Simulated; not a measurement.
# BaTiO3: stress in a strained cell

Aim: deform BaTiO3 (equal xx and yy strain of -2 %) and compute stress, forces and field gradients with LAPW, PAW and all-electron datasets made for the crystal.

Method: DFT PBEsol, scalar-relativistic.

### Step 1. The structure to begin with

The structure is tetragonal, space group P4mm (No. 99). Conventional cell: a = 4.000 Å, b = 4.000 Å, c = 4.018 Å, α = 90.00°, β = 90.00°, γ = 90.00°. Ba (site symmetry 4mm) is surrounded by 12 O at 2.79 to 2.88 Å. Ti (site symmetry 4mm) has 6 O at 1.87 to 2.15 Å as nearest neighbours. O (site symmetry 4mm) has 2 Ti at 1.87 to 2.15 Å as nearest neighbours. O (site symmetry 2mm) has 2 Ti at 2.00 Å and 4 Ba at 2.79 to 2.88 Å as nearest neighbours.

Coordinates:

```
CELL_PARAMETERS angstrom
3.99980 0.00000 0.00000
0.00000 3.99980 0.00000
0.00000 0.00000 4.01800
ATOMIC_POSITIONS crystal
Ba 0.00000 0.00000 0.00000
Ti 0.50000 0.50000 0.48200
O 0.50000 0.50000 0.01600
O 0.50000 0.00000 0.51500
O 0.00000 0.50000 0.51500
```

Atoms are numbered in the order of the input: Ba1, Ti2, O3, O4, O5.

### Step 2. After the deformation

Space group P4mm before, P4mm after.

### Step 3. Full-potential LAPW

Input file input.yaml:

```yaml
crystal:
  lattice:
    - [3.919804, 0.0, 0.0]
    - [0.0, 3.919804, 0.0]
    - [0.0, 0.0, 4.018]
  atoms:
    - { symbol: Ba, position: [0.0, 0.0, 0.0] }
    - { symbol: Ti, position: [0.5, 0.5, 0.482] }
    - { symbol: O, position: [0.5, 0.5, 0.016] }
    - { symbol: O, position: [0.5, 0.0, 0.515] }
    - { symbol: O, position: [0.0, 0.5, 0.515] }
kpoints:
  mp_grid: { grid: [7, 7, 7] }
  band_path:
    path:
      - [0.0, 0.0, 0.0]
      - [0.0, 0.5, 0.0]
      - [0.5, 0.5, 0.0]
      - [0.0, 0.0, 0.0]
      - [0.0, 0.0, 0.5]
      - [0.0, 0.5, 0.5]
      - [0.5, 0.5, 0.5]
      - [0.0, 0.0, 0.5]
      - [0.0, 0.5, 0.0]
    npoints: 5
scf:
  occupations: { method: fermi_dirac, width: 0.08 }
hamiltonian:
  xc: pbesol
  pseudopotentials: { kind: all_electron, lapw: { basis_error: 0.001 } }
output:
  forces: true
  stress: true
  eigenvalues: true
```

The run is started by

```sh
$ dft run input.yaml --threads 2 --pin off --max-ram 8192MiB --backend cpu --events-out ev --progress --plain --runs-dir out
```

The program printed:

```text
LAPW: plane waves up to 10.767 Å⁻¹, error target 1.0e-3 eV per atom; small_component_spin mean_spin; O in spheres of 0.873 Å, 8 of its electrons in bands, Dirac shells []; Ti in spheres of 1.000 Å, 20 of its electrons in bands, Dirac shells []; Ba in spheres of 1.098 Å, 28 of its electrons in bands, Dirac shells []
Engine: dft
Pseudopotentials: kind: all_electron
Pseudopotential: Ba, LAPW, valence charge 28, Koelling and Harmon's equation, gaussian nucleus
Pseudopotential: Ti, LAPW, valence charge 20, Koelling and Harmon's equation, gaussian nucleus
Pseudopotential: O, LAPW, valence charge 8, Koelling and Harmon's equation, gaussian nucleus
Functional definition: PBEsol
  exchange = pbesol_x
  correlation = pbesol_c
Crystal: 5 atoms, lattice volume = 61.736 Å³
Basis set: ecut = 441.68973269952846 eV, 1325 PW (Γ), exchange–correlation at level 2
Bands: 44, of which v1, the nominal top of the filled ones, is band 36 counted from 1 (35 counted from 0)
Symmetry: 8 space group operations
Space group: P4mm (ITA 99), of the structure as read, at distance tolerance 4.0e-5 Å
k-points: 40 of 343 (time reversal used)
Non-local potential: Ba, projectors of the file, none
Non-local potential: Ti, projectors of the file, none
Non-local potential: O, projectors of the file, none
Initial density: superposition of atomic densities (chi_scale 0.1, normalization cell, long waves kept (reshape's long-wave potential 0.00 eV rms))
Initial wavefunctions: plane waves of lowest kinetic energy (no species holds an atomic orbital)
Functional: x = pbesol(κ = 0.804, μ = 0.12345679012345678), c = pbesol(β = 0.046)
iter 1 solved again at ethr=1.91e-2 eV; its pass at ethr=1.00e-1 eV (dr2=1.38e1 eV) is discarded
SCF iter   1: F=—  HF=-250632.624023 eV  |F-HF|=—  |Δ(HF+E_count)|=         —  Δρ=1.38e-1  dr2=1.37e1  ethr=1.91e-2  ⟨swp⟩=2.0  Hψ=11392  notcnv=0
preconditioner: auto → Resta (q_TF=auto, 2.799 Å⁻¹)  ε∞=3.4  [insulator: Δε(μ)=5.974 eV  Ē_g=18.940 eV  σ=0.080 eV  W_gap=1.00  n_scr=26 (ndim 8)  ℏωp=29.1 eV  f_vac=0.000  D(μ)=0.00/eV (n_scr^D=0)  ε∞_Penn≈3.4]
SCF iter   2: F=—  HF=-250628.627716 eV  |F-HF|=—  |Δ(HF+E_count)|=    4.00e0  Δρ=7.97e-2  dr2=5.16e0  ethr=1.91e-2  ⟨swp⟩=3.0  Hψ=6016  notcnv=0
SCF iter   3: F=—  HF=-250627.099566 eV  |F-HF|=—  |Δ(HF+E_count)|=    1.53e0  Δρ=4.38e-2  dr2=1.46e0  ethr=7.16e-3  ⟨swp⟩=3.0  Hψ=5533  notcnv=0
SCF iter   4: F=—  HF=-250626.769660 eV  |F-HF|=—  |Δ(HF+E_count)|=         —  Δρ=1.45e-2  dr2=1.55e-1  ethr=2.03e-3  ⟨swp⟩=2.5  Hψ=5651  notcnv=0
the basis was enlarged: its passes take 519.2 KiB over the memory plan, 2 of 2 planned eigensolver slots
SCF iter   5: F=—  HF=-250626.801643 eV  |F-HF|=—  |Δ(HF+E_count)|=   3.20e-2  Δρ=1.27e-2  dr2=1.43e-1  ethr=2.15e-4  ⟨swp⟩=2.9  Hψ=5722  notcnv=0
SCF iter   6: F=—  HF=-250626.763560 eV  |F-HF|=—  |Δ(HF+E_count)|=   3.81e-2  Δρ=5.22e-3  dr2=2.36e-2  ethr=1.99e-4  ⟨swp⟩=2.1  Hψ=5457  notcnv=0
iter 7 solved again at ethr=1.92e-6 eV; its pass at ethr=3.28e-5 eV (dr2=1.38e-3 eV) is discarded
SCF iter   7: F=—  HF=-250626.755836 eV  |F-HF|=—  |Δ(HF+E_count)|=   7.72e-3  Δρ=1.26e-3  dr2=1.38e-3  ethr=1.92e-6  ⟨swp⟩=2.0  Hψ=8924  notcnv=0
SCF iter   8: F=—  HF=-250626.755502 eV  |F-HF|=—  |Δ(HF+E_count)|=   3.33e-4  Δρ=3.23e-4  dr2=9.74e-5  ethr=1.91e-6  ⟨swp⟩=2.0  Hψ=5360  notcnv=0
SCF iter   9: F=—  HF=-250626.755492 eV  |F-HF|=—  |Δ(HF+E_count)|=   1.01e-5  Δρ=3.68e-5  dr2=1.17e-6  ethr=1.35e-7  ⟨swp⟩=2.0  Hψ=5360  notcnv=0
SCF iter  10: F=-250626.755492 eV  HF=-250626.755492 eV  |F-HF|=7.40e-8  |Δ(HF+E_count)|=   3.41e-7  Δρ=1.00e-5  dr2=6.35e-8  ethr=1.63e-9  ⟨swp⟩=3.0  Hψ=5515  notcnv=0
SCF 1 converged in 10 iterations: F = -250626.755492 eV  dr2 = 6.35e-8
NSCF: frozen V_eff on 41 k-points
SCF converged after 10 iterations
Free energy (F): -250626.755492 eV
Harris-Foulkes:  -250626.755492 eV  (|F-HF|=7.40e-8)
Internal energy: -250626.755492 eV  (E = F + TS)
E sigma→0 (E₀):  -250626.755492 eV
Entropy (-TS):   -0.000001 eV (-0.000 meV/atom)
Fermi energy:    13.784672 eV
--- Per-component energies (eV) ---
  E_band       = -8623.135998
  E_kinetic    = 265318.908557
  E_xc         = -7109.281144
  E_electrostatic = -508836.382904  (all electrons and nuclei)
  E_smearing   = -0.000001  (= −TS)
  E_closure    = 0.000000  (closes the sum)
  E_atoms      = -250585.672184  (free atoms, spherical and without spin; not in F)
  Σ components = -250626.755492   (vs F -250626.755492, Δ=0.00e0)
  Basis errors (estimates in eV, not in F): energy 5.5e-4 per atom: plane waves 5.0e-4 (2.9e-4 summed), levels above the bands 3.8e-43, relativity 6.1e-8, radial functions 4.7e-5, core shells 1.9e-7; eigenvalues (radial functions only) 6.7e-6; not estimated: angular momenta, meshes, grids; target (lapw.basis_error) 1.0e-3; muffin-tin radii O 0.873 Å, Ti 1.000 Å, Ba 1.098 Å
--- Forces (eV/Å), atoms counted from 1 ---
  atom   1  Ba    -0.00000000     0.00000000    -0.10781354
  atom   2  Ti    -0.00000000     0.00000000     0.03677232
  atom   3  O      0.00000000     0.00000000     0.30984796
  atom   4  O      0.00000000     0.00000000    -0.11937487
  atom   5  O      0.00000000     0.00000000    -0.11937487
  max |Σ_I F_I| component: 5.70e-5 eV/Å
--- Stress (GPa, compression-positive) ---
        4.479633       0.000000      -0.000000
        0.000000       4.479633       0.000000
       -0.000000       0.000000       1.752494
  P = ⅓ Tr σ = 3.5706 GPa (35.706 kbar)
--- Band table (eV; the first three rows and the last of 40) ---
  k-point 0: bands = ["-517.4696", "-489.4133", "-489.3439", "-489.3439", "-425.0690", "-425.0669", "-425.0669", "-220.9215", "-158.1410", "-158.1410", "-158.1397", "-67.0790", "-67.0770", "-67.0766", "-67.0757", "-67.0757", "-43.2719", "-19.6715", "-19.6419", "-19.6419", "-11.7794", "-4.1103", "-3.4385", "-3.4383", "2.9649", "3.0391", "3.0391", "10.4572", "10.4900", "10.4900", "11.4341", "11.4341", "11.4778", "12.4778", "12.5198", "12.5198", "14.6795", "14.9565", "14.9565", "17.2124", "17.2344", "17.6606", "17.9582", "20.4129"]
  k-point 1: bands = ["-517.4696", "-489.4133", "-489.3439", "-489.3439", "-425.0690", "-425.0669", "-425.0669", "-220.9215", "-158.1410", "-158.1410", "-158.1397", "-67.0790", "-67.0770", "-67.0766", "-67.0757", "-67.0757", "-43.2717", "-19.6819", "-19.6415", "-19.6415", "-11.7540", "-4.1460", "-3.4323", "-3.4118", "3.0703", "3.0703", "3.0762", "10.1154", "10.4057", "10.4057", "11.2613", "11.2613", "11.3109", "12.0402", "12.4418", "12.4418", "14.7036", "15.2827", "15.2827", "17.2323", "17.7185", "18.0315", "18.3255", "20.8945"]
  k-point 2: bands = ["-517.4696", "-489.4133", "-489.3439", "-489.3439", "-425.0690", "-425.0669", "-425.0669", "-220.9215", "-158.1410", "-158.1410", "-158.1397", "-67.0790", "-67.0770", "-67.0766", "-67.0757", "-67.0757", "-43.2713", "-19.7051", "-19.6405", "-19.6405", "-11.6958", "-4.2831", "-3.4183", "-3.2800", "3.1426", "3.1426", "3.3240", "9.3769", "10.1628", "10.1628", "10.9782", "11.0142", "11.0142", "11.3005", "12.2748", "12.2748", "14.7590", "15.9449", "15.9449", "17.2322", "18.5886", "18.8809", "19.2631", "21.3946"]
  k-point 39: bands = ["-517.4696", "-489.4133", "-489.3439", "-489.3439", "-425.0690", "-425.0669", "-425.0669", "-220.9215", "-158.1410", "-158.1410", "-158.1397", "-67.0789", "-67.0769", "-67.0766", "-67.0757", "-67.0757", "-43.2682", "-19.7153", "-19.7032", "-19.7031", "-11.4604", "-3.2830", "-3.1846", "-3.1515", "2.2144", "2.2659", "2.4034", "8.2994", "8.8719", "8.9999", "10.1590", "10.3709", "10.4439", "12.4947", "12.5502", "12.7077", "17.1228", "17.1249", "17.2119", "19.6610", "19.8721", "20.0001", "20.9404", "20.9435"]
```

Run time: 30 s. Hardware: 2 threads of Intel Xeon 6975P-C (Granite Rapids), shared host; peak memory 0.59 GiB.

This run gives: pressure 3.57 GPa; gap 1.86 eV, indirect from A to Γ; largest force 0.310 eV/Å.

### Step 4. Frozen-core PAW

Input file input.yaml:

```yaml
crystal:
  lattice:
    - [3.919804, 0.0, 0.0]
    - [0.0, 3.919804, 0.0]
    - [0.0, 0.0, 4.018]
  atoms:
    - { symbol: Ba, position: [0.0, 0.0, 0.0] }
    - { symbol: Ti, position: [0.5, 0.5, 0.482] }
    - { symbol: O, position: [0.5, 0.5, 0.016] }
    - { symbol: O, position: [0.5, 0.0, 0.515] }
    - { symbol: O, position: [0.0, 0.5, 0.515] }
kpoints:
  mp_grid: { grid: [7, 7, 7] }
scf:
  occupations: { method: fermi_dirac, width: 0.08 }
hamiltonian:
  xc: pbesol
  pseudopotentials: { kind: paw }
output:
  forces: true
  stress: true
  eigenvalues: true
  efg: { contact_densities: true }
```

The run is started by

```sh
$ dft run input.yaml --threads 2 --pin off --max-ram 8192MiB --backend cpu --events-out ev --progress --plain --runs-dir out
```

The program printed:

```text
Ba: output.efg is read without spin–orbit coupling, which moves field gradients at and beside such atoms by some per cent and up to a factor of two; PAW files take it under magnetization.noncollinear and magnetization.spin_orbit
[... 1 set-up line as earlier in the session ...]
Pseudopotentials: kind: paw
Pseudopotential: Ba, paw, valence charge 10, recommended cutoff 420 eV (normal)
Pseudopotential: Ti, paw, valence charge 12, recommended cutoff 420 eV (normal)
Pseudopotential: O, paw, valence charge 6, recommended cutoff 420 eV (normal)
[... 3 set-up lines as earlier in the session ...]
Crystal: 5 atoms, lattice volume = 61.736 Å³
Basis set: ecut = 420 eV, 1221 PW (Γ), exchange–correlation on 54×54×54 points (8 copies of the dense FFT grid, shifted against one another)
Bands: 25, of which v1, the nominal top of the filled ones, is band 20 counted from 1 (19 counted from 0)
[... 2 set-up lines as earlier in the session ...]
k-points: 40 of 343 (time reversal used)
Non-local potential: Ba, projectors of the file, l = 0: 3, l = 1: 2, l = 2: 2, l = 3: 2
Non-local potential: Ti, projectors of the file, l = 0: 3, l = 1: 2, l = 2: 3, l = 3: 1
Non-local potential: O, projectors of the file, l = 0: 2, l = 1: 2, l = 2: 1
PAW form: soft (Blöchl's): semilocal exchange-correlation on the pseudo side does not see the compensation charge
PAW frozen core: Ba, regenerated for the run's functional, and the local potential with it (the file was generated under x = pbe(κ = 0.804, μ = 0.2195149727645171), c = pbe(β = 0.06672455060314922))
PAW frozen core: Ti, regenerated for the run's functional, and the local potential with it (the file was generated under x = pbe(κ = 0.804, μ = 0.2195149727645171), c = pbe(β = 0.06672455060314922))
PAW frozen core: O, regenerated for the run's functional, and the local potential with it (the file was generated under x = pbe(κ = 0.804, μ = 0.2195149727645171), c = pbe(β = 0.06672455060314922))
PAW one-centre angular grid: Ba, 194 points (default); XC on 64 Gauss nodes
PAW one-centre angular grid: Ti, 590 points (default); XC on 64 Gauss nodes
PAW one-centre angular grid: O, 110 points (default); XC on 64 Gauss nodes
Initial density: superposition of atomic densities (neutral atoms: chi_scale 0, normalization atom), corrected by the library's trained network
Initial wavefunctions: pseudopotential atomic-orbital guess
[... 1 set-up line as earlier in the session ...]
SCF iter   1: F=—  HF=-10027.487899 eV  |F-HF|=—  |Δ(HF+E_count)|=         —  Δρ=1.70e-2  dr2=1.53e-1  ethr=1.77e-3  ⟨swp⟩=5.9  Hψ=4949  notcnv=0
preconditioner: auto → Resta (q_TF=auto, 2.538 Å⁻¹)  ε∞=5.8  [insulator: Δε(μ)=1.776 eV  Ē_g=12.143 eV  σ=0.080 eV  W_gap=1.00  n_scr=18 (ndim 8)  ℏωp=26.7 eV  f_vac=0.000  D(μ)=0.00/eV (n_scr^D=0)  ε∞_Penn≈5.8]
SCF iter   2: F=—  HF=-10027.456456 eV  |F-HF|=—  |Δ(HF+E_count)|=   3.14e-2  Δρ=4.45e-3  dr2=1.44e-2  ethr=3.82e-4  ⟨swp⟩=2.4  Hψ=1885  notcnv=0  defer=12
SCF iter   3: F=—  HF=-10027.454668 eV  |F-HF|=—  |Δ(HF+E_count)|=   1.79e-3  Δρ=1.47e-3  dr2=1.61e-3  ethr=3.60e-5  ⟨swp⟩=2.4  Hψ=1569  notcnv=0  defer=12
SCF iter   4: F=—  HF=-10027.454461 eV  |F-HF|=—  |Δ(HF+E_count)|=   2.07e-4  Δρ=1.37e-4  dr2=1.27e-5  ethr=4.03e-6  ⟨swp⟩=1.6  Hψ=1112  notcnv=0  defer=12
SCF iter   5: F=—  HF=-10027.454232 eV  |F-HF|=—  |Δ(HF+E_count)|=   2.29e-4  Δρ=2.67e-5  dr2=4.47e-7  ethr=3.18e-8  ⟨swp⟩=2.0  Hψ=1754  notcnv=0  defer=12
SCF iter   6: F=-10027.454232 eV  HF=-10027.454232 eV  |F-HF|=8.56e-9  |Δ(HF+E_count)|=   2.83e-8  Δρ=7.41e-6  dr2=2.34e-8  ethr=2.50e-10  ⟨swp⟩=7.5  Hψ=5430  notcnv=0
SCF 1 converged in 6 iterations: F = -10027.454232 eV  dr2 = 2.34e-8
SCF converged after 6 iterations
Free energy (F): -10027.454232 eV
Harris-Foulkes:  -10027.454232 eV  (|F-HF|=8.56e-9)
Internal energy: -10027.454231 eV  (E = F + TS)
E sigma→0 (E₀):  -10027.454232 eV
Entropy (-TS):   -0.000001 eV (-0.000 meV/atom)
Fermi energy:    11.757581 eV
--- Per-component energies (eV) ---
  E_band       = -121.197563
  E_kinetic    = 971.639918
  E_local      = -2051.176180  (includes V_loc(G=0)·N_el)
  E_nonlocal   = 207.321428
  E_hartree    = 802.940377
  E_xc         = -487.362398
  E_vxc        = -544.584549  (∫ρ·V_xc dr)
  E_paw        = -6617.315837  (= ΣΔE_a)
  E_vpaw       = -310.286986  (= ΣTr[D̂ρ^β])
  E_aug_tail   = 0.007385  (compensation charges beyond the density's cutoff)
  E_ewald      = -2853.905605
  E_core_change = 0.396681  (= ΣΔE_core)
  E_smearing   = -0.000001  (= −TS)
  E_closure    = -0.000000  (closes the sum)
  Σ components = -10027.454232   (vs F -10027.454232, Δ=0.00e0)
--- Forces (eV/Å), atoms counted from 1 ---
  atom   1  Ba     0.00000000     0.00000000    -0.10828696
  atom   2  Ti    -0.00000000     0.00000000     0.04272912
  atom   3  O     -0.00000000     0.00000000     0.30456337
  atom   4  O      0.00000000     0.00000000    -0.11950903
  atom   5  O      0.00000000     0.00000000    -0.11950903
  max |Σ_I F_I| component: 1.25e-5 eV/Å
--- Stress (GPa, compression-positive) ---
        4.477622       0.000000      -0.000000
        0.000000       4.477622       0.000000
       -0.000000       0.000000       1.755313
  P = ⅓ Tr σ = 3.5702 GPa (35.702 kbar)
--- PAW observables at the nuclei: V_zz in 10²¹ V/m², potentials from the cell's mean, atoms counted from 1 ---
  atom   1  Ba V_zz =    -0.042457   η = 0.0000   by run symmetry: allowed
            electrostatic potential = -9628.837567 V   contact ρ = 2062634.045483 e/Å³
  atom   2  Ti V_zz =    +1.675718   η = 0.0000   by run symmetry: allowed
            electrostatic potential = -2530.896897 V   contact ρ = 56645.387703 e/Å³
  atom   3  O  V_zz =    +1.787027   η = 0.0000   by run symmetry: allowed
            electrostatic potential = -628.132530 V   contact ρ = 2143.969942 e/Å³
  atom   4  O  V_zz =    +1.996323   η = 0.2762   by run symmetry: allowed
            electrostatic potential = -628.188245 V   contact ρ = 2143.742701 e/Å³
  atom   5  O  V_zz =    +1.996323   η = 0.2762   by run symmetry: allowed
            electrostatic potential = -628.188245 V   contact ρ = 2143.742701 e/Å³
--- Band table (eV; the first three rows and the last of 40) ---
  k-point 0: bands = ["-45.2973", "-21.6954", "-21.6659", "-21.6659", "-13.8044", "-6.1395", "-5.4658", "-5.4657", "0.9387", "1.0128", "1.0128", "8.4307", "8.4630", "8.4630", "9.4054", "9.4054", "9.4493", "10.4500", "10.4922", "10.4922", "12.6551", "12.9315", "12.9315", "15.1888", "15.2113"]
  k-point 1: bands = ["-45.2972", "-21.7056", "-21.6654", "-21.6654", "-13.7790", "-6.1752", "-5.4595", "-5.4394", "1.0441", "1.0441", "1.0500", "8.0883", "8.3786", "8.3786", "9.2327", "9.2327", "9.2823", "10.0127", "10.4144", "10.4144", "12.6791", "13.2570", "13.2570", "15.2091", "15.6940"]
  k-point 2: bands = ["-45.2968", "-21.7284", "-21.6645", "-21.6645", "-13.7207", "-6.3121", "-5.4456", "-5.3078", "1.1166", "1.1166", "1.2979", "7.3503", "8.1355", "8.1355", "8.9502", "8.9860", "8.9860", "9.2726", "10.2468", "10.2468", "12.7343", "13.9178", "13.9178", "15.2088", "16.5626"]
  k-point 39: bands = ["-45.2941", "-21.7382", "-21.7259", "-21.7258", "-13.4850", "-5.3110", "-5.2124", "-5.1793", "0.1880", "0.2395", "0.3771", "6.2738", "6.8446", "6.9726", "8.1314", "8.3434", "8.4163", "10.4652", "10.5207", "10.6781", "15.0935", "15.0956", "15.1821", "17.6342", "17.8454"]
```

Run time: 2.8 s. Hardware: 2 threads of Intel Xeon 6975P-C (Granite Rapids), shared host; peak memory 0.49 GiB.

Result: pressure 3.57 GPa; gap on the k mesh 1.97 eV (an odd mesh misses the zone boundary); largest force 0.305 eV/Å; Vzz Ba1 -0.04 (η = 0.00), Ti2 1.68 (η = 0.00), O3 1.79 (η = 0.00), O4 2.00 (η = 0.28) (10²¹ V/m²).

(Part 1 of 2 ends here.)
